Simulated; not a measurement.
# B₂H₄O₂S: inputs that go wrong

3 inputs were typed for B₂H₄O₂S. Each is run as it stands; the log then has to tell whether the result can be used.

The runs use an electronic-structure code, Gaussian basis; the settings change from run to run.

## 1. The relaxed structure

An earlier PBE0-D4 in a triple-zeta def2 set relaxation fixed the geometry.

SMILES `OB(O)BS`, 9 atoms, charge 0, spin multiplicity 1.

Atoms are counted from 1 here; the program's logs count them from 0.

Bond lengths: O1–B2 1.368 Å, O1–H6 0.959 Å, B2–O3 1.363 Å, B2–B4 1.710 Å, O3–H7 0.963 Å, B4–S5 1.762 Å, B4–H8 1.198 Å, S5–H9 1.347 Å. Angles: B2–O1–H6 112.9°, O1–B2–O3 117.1°, O1–B2–B4 124.1°, O3–B2–B4 118.8°, B2–O3–H7 112.5°, B2–B4–S5 121.2°, B2–B4–H8 124.9°, S5–B4–H8 113.9°, B4–S5–H9 98.1°.

Coordinates:

```xyz
9
B2H4O2S
O     0.84019    1.46595    0.87553
B     0.34815    0.27536    0.41397
O     0.70092   -0.84942    1.09874
B    -0.66825    0.12325   -0.95286
S    -1.25401   -1.45092   -1.48400
H     0.55504    2.21584    0.35047
H     1.27325   -0.65873    1.84949
H    -1.04686    1.03632   -1.63030
H    -0.65993   -2.20406   -0.53824
```

## 2. Attempt 1

File in.yaml:

```yaml
crystal:
  periodic: [false, false, false]
  atoms:
    - {symbol: O, position_ang: [0.840192, 1.465950, 0.875532]}
    - {symbol: B, position_ang: [0.348147, 0.275360, 0.413967]}
    - {symbol: O, position_ang: [0.700917, -0.849418, 1.098741]}
    - {symbol: B, position_ang: [-0.668250, 0.123251, -0.952865]}
    - {symbol: S, position_ang: [-1.254014, -1.450919, -1.484000]}
    - {symbol: H, position_ang: [0.555043, 2.215845, 0.350475]}
    - {symbol: H, position_ang: [1.273252, -0.658732, 1.849486]}
    - {symbol: H, position_ang: [-1.046859, 1.036321, -1.630295]}
    - {symbol: H, position_ang: [-0.659927, -2.204058, -0.538242]}
basis:
  gaussian: {orbitals: ANO-RCC-VTZP, nuclear_model: gaussian}
magnetization: {spin_polarized: true, initial_magnetization: 6}
hamiltonian: {xc: {name: SPW92}}
accuracy: high
scf: {lower_state_search: off}
```

Launch:

```console
dft run in.yaml --threads 2 --pin off --events-out ev --progress --plain --max-ram 4352MiB
```

The log of the run:

```text
Functional definition: SPW92
  name "SPW92"
  cite "Dirac, Proc. Camb. Phil. Soc. 26, 376 (1930) doi:10.1017/S0305004100016108"
  cite "Slater, Phys. Rev. 81, 385 (1951) doi:10.1103/PhysRev.81.385"
  cite "Perdew & Wang, Phys. Rev. B 45, 13244 (1992) doi:10.1103/PhysRevB.45.13244"
  exchange = slater_x
  correlation = pw_c
these checks for a lower state are left out or cut short: stability, starts, cluster_reference, orbital_swaps, neighbouring_geometries, increment
4067 factors; integrals over basis functions are off by at most 3.4e-9 eV
mean field evaluation 1: about -16264.5544 eV, gradient 6.5e1 eV
mean field evaluation 2: about -15638.3256 eV, gradient 2.6e2 eV
mean field evaluation 4: about -16229.8381 eV, gradient 8.3e1 eV
mean field evaluation 8: about -16284.6498 eV, gradient 1.3e1 eV
mean field evaluation 16: about -16285.9981 eV, gradient 5.1e-1 eV
mean field -16286.05984527 eV, -598.5016602257 hartree, gradient 1.1e-8 eV, S^2 12.003672; 0 other end points of the search recorded, 0 dependent functions left out
reference -16286.05984852 eV, -598.5016603452 hartree; 26, 20 occupied and 184, 190 virtual orbitals, 4067 factors
Total energy: -16286.05984852 eV, -598.5016603452 hartree
Relativity: scalar
Checks for a lower state left out: stability, starts, cluster_reference, orbital_swaps, neighbouring_geometries, increment
```

It took 82 s on 2 threads of Arm Neoverse V2, shared host; peak memory 1.1 GiB.

What is wrong: The run converged, but a converged run isn't a right one. The spin is set far too high for this molecule. It asks for 6 unpaired electrons; the ground state has 0. Its energy belongs to an excited spin state, not the ground state. Fix: set initial_magnetization back to that of the ground state.

## 3. Attempt 2

File in.yaml:

```yaml
crystal:
  periodic: [false, false, false]
  atoms:
    - {symbol: O, position_ang: [1.848422, 3.225089, 1.926170]}
    - {symbol: B, position_ang: [0.765923, 0.605793, 0.910727]}
    - {symbol: O, position_ang: [1.542017, -1.868719, 2.417231]}
    - {symbol: B, position_ang: [-1.470149, 0.271151, -2.096302]}
    - {symbol: S, position_ang: [-2.758832, -3.192022, -3.264800]}
    - {symbol: H, position_ang: [1.221095, 4.874860, 0.771046]}
    - {symbol: H, position_ang: [2.801154, -1.449210, 4.068870]}
    - {symbol: H, position_ang: [-2.303090, 2.279907, -3.586649]}
    - {symbol: H, position_ang: [-1.451838, -4.848927, -1.184132]}
basis:
  gaussian: {orbitals: def2-TZVP}
hamiltonian: {xc: {name: B2PLYP}}
output: {forces: true}
```

Same command.

The log of the run, cut to the lines that bear on the results:

```text
Functional definition: B2PLYP
  name "B2PLYP"
  cite "Grimme, J. Chem. Phys. 124, 034108 (2006) doi:10.1063/1.2148954"
  cite "Becke, Phys. Rev. A 38, 3098 (1988) doi:10.1103/PhysRevA.38.3098"
  cite "Lee, Yang & Parr, Phys. Rev. B 37, 785 (1988) doi:10.1103/PhysRevB.37.785"
[...]
1190 factors; integrals over basis functions are off by at most 9.4e-4 eV
[...]
mean field -16294.90837466 eV, -598.8268376833 hartree, gradient 3.2e-6 eV, S^2 0.000000; 14 other end points of the search recorded, 0 dependent functions left out; unrestricted orbitals would lower it
9 core orbitals not correlated: weight in the atoms' cores, before any rotation towards them, 1.000 or more for the frozen orbitals, at most 0.000 for the correlated occupied ones
reference -16294.90864855 eV, -598.8268477484 hartree; 14, 14 occupied and 162, 162 virtual orbitals, 1190 factors
second order -43.56708321 eV of doubles, -0.00000000 eV of singles
[...]
Total energy: -16306.67176102 eV, -599.2591341582 hartree
Atom 0 at     1.848422     3.225089     1.926170 Å, force    -2.388303     3.760158    -3.946696 eV/Å
Atom 1 at     0.765923     0.605793     0.910727 Å, force     0.833978    -1.282247     1.371963 eV/Å
Atom 2 at     1.542017    -1.868719     2.417231 Å, force     4.298814     3.893196     5.199242 eV/Å
Atom 3 at    -1.470149     0.271151    -2.096302 Å, force    -0.572582     0.498180    -0.872190 eV/Å
Atom 4 at    -2.758832    -3.192022    -3.264800 Å, force     3.456699    -3.314469     5.317816 eV/Å
Atom 5 at     1.221095     4.874860     0.771046 Å, force     1.889214    -4.562418     3.406245 eV/Å
Atom 6 at     2.801154    -1.449210     4.068870 Å, force    -4.891156    -1.777909    -6.388992 eV/Å
Atom 7 at    -2.303090     2.279907    -3.586649 Å, force     0.566334    -1.015283     0.952785 eV/Å
Atom 8 at    -1.451838    -4.848927    -1.184132 Å, force    -3.192997     3.800792    -5.040174 eV/Å
Dipole moment:     0.181137     1.310182     0.012989 e Å
```

It took 48 s on 2 threads of Arm Neoverse V2, shared host; peak memory 0.63 GiB.

What is wrong: The run converged, but a converged run isn't a right one. The geometry is stretched to more than twice its size. The shortest distance is 2.11 Å (O1–H6), against 0.96 Å in the relaxed molecule. Its energy is no property of the relaxed molecule. Cure: use the relaxed coordinates.

## 4. Attempt 3

File in.yaml:

```yaml
crystal:
  periodic: [true, true, true]
  atoms:
    - {symbol: O, position_ang: [0.840192, 1.465950, 0.875532]}
    - {symbol: B, position_ang: [0.348147, 0.275360, 0.413967]}
    - {symbol: O, position_ang: [0.700917, -0.849418, 1.098741]}
    - {symbol: B, position_ang: [-0.668250, 0.123251, -0.952865]}
    - {symbol: S, position_ang: [-1.254014, -1.450919, -1.484000]}
    - {symbol: H, position_ang: [0.555043, 2.215845, 0.350475]}
    - {symbol: H, position_ang: [1.273252, -0.658732, 1.849486]}
    - {symbol: H, position_ang: [-1.046859, 1.036321, -1.630295]}
    - {symbol: H, position_ang: [-0.659927, -2.204058, -0.538242]}
basis:
  gaussian: {orbitals: "6-31G*"}
total_charge: 1
magnetization: {spin_polarized: true, initial_magnetization: 1}
hamiltonian: {xc: {name: r2SCAN50}, dispersion: d3bj}
output: {forces: true}
```

The command is unchanged.

The log of the run:

```text
Error: YAML parse error: error: line 2 column 3: crystal: missing field `lattice` (a structure is typed as `lattice` and `atoms`, a molecule's as `atoms` in Å alone, or read from a run's directory, `checkpoint`)
 --> <input>:2:3
  |
1 | crystal:
2 |   periodic: [true, true, true]
  |   ^ crystal: missing field `lattice` (a structure is typed as `lattice` and `atoms`, a molecule's as `atoms` in Å alone, or read from a run's directory, `checkpoint`)
3 |   atoms:
4 |     - {symbol: O, position_ang: [0.840192, 1.465950, 0.875532]}
  |
```

Run time: 0.05 s. Hardware: 2 threads of Arm Neoverse V2, shared host.

Diagnosis: The program refused the input. The molecule is marked periodic without a cell. It also asks for charge 1 and multiplicity 2, another species or state than the molecule above. Fix: set periodic to false, or give a lattice, and set charge and spin to those of the species named.

## 5. How the tries ended

```csv
attempt,level,ended,cause,time
1,SPW92/ANO-RCC-VTZP,converged,the spin is set far too high for this molecule,82 s
2,B2PLYP/def2-TZVP,converged,the geometry is stretched to more than twice its size,48 s
3,r2SCAN50/6-31G*,refused,the molecule is marked periodic without a cell,0.05 s
```

In words: 2 converged, 1 refused. A refusal costs next to no computing time. The dangerous case is the input that converges on a wrong geometry, charge, spin, basis or grid: often only a look at the input shows it.
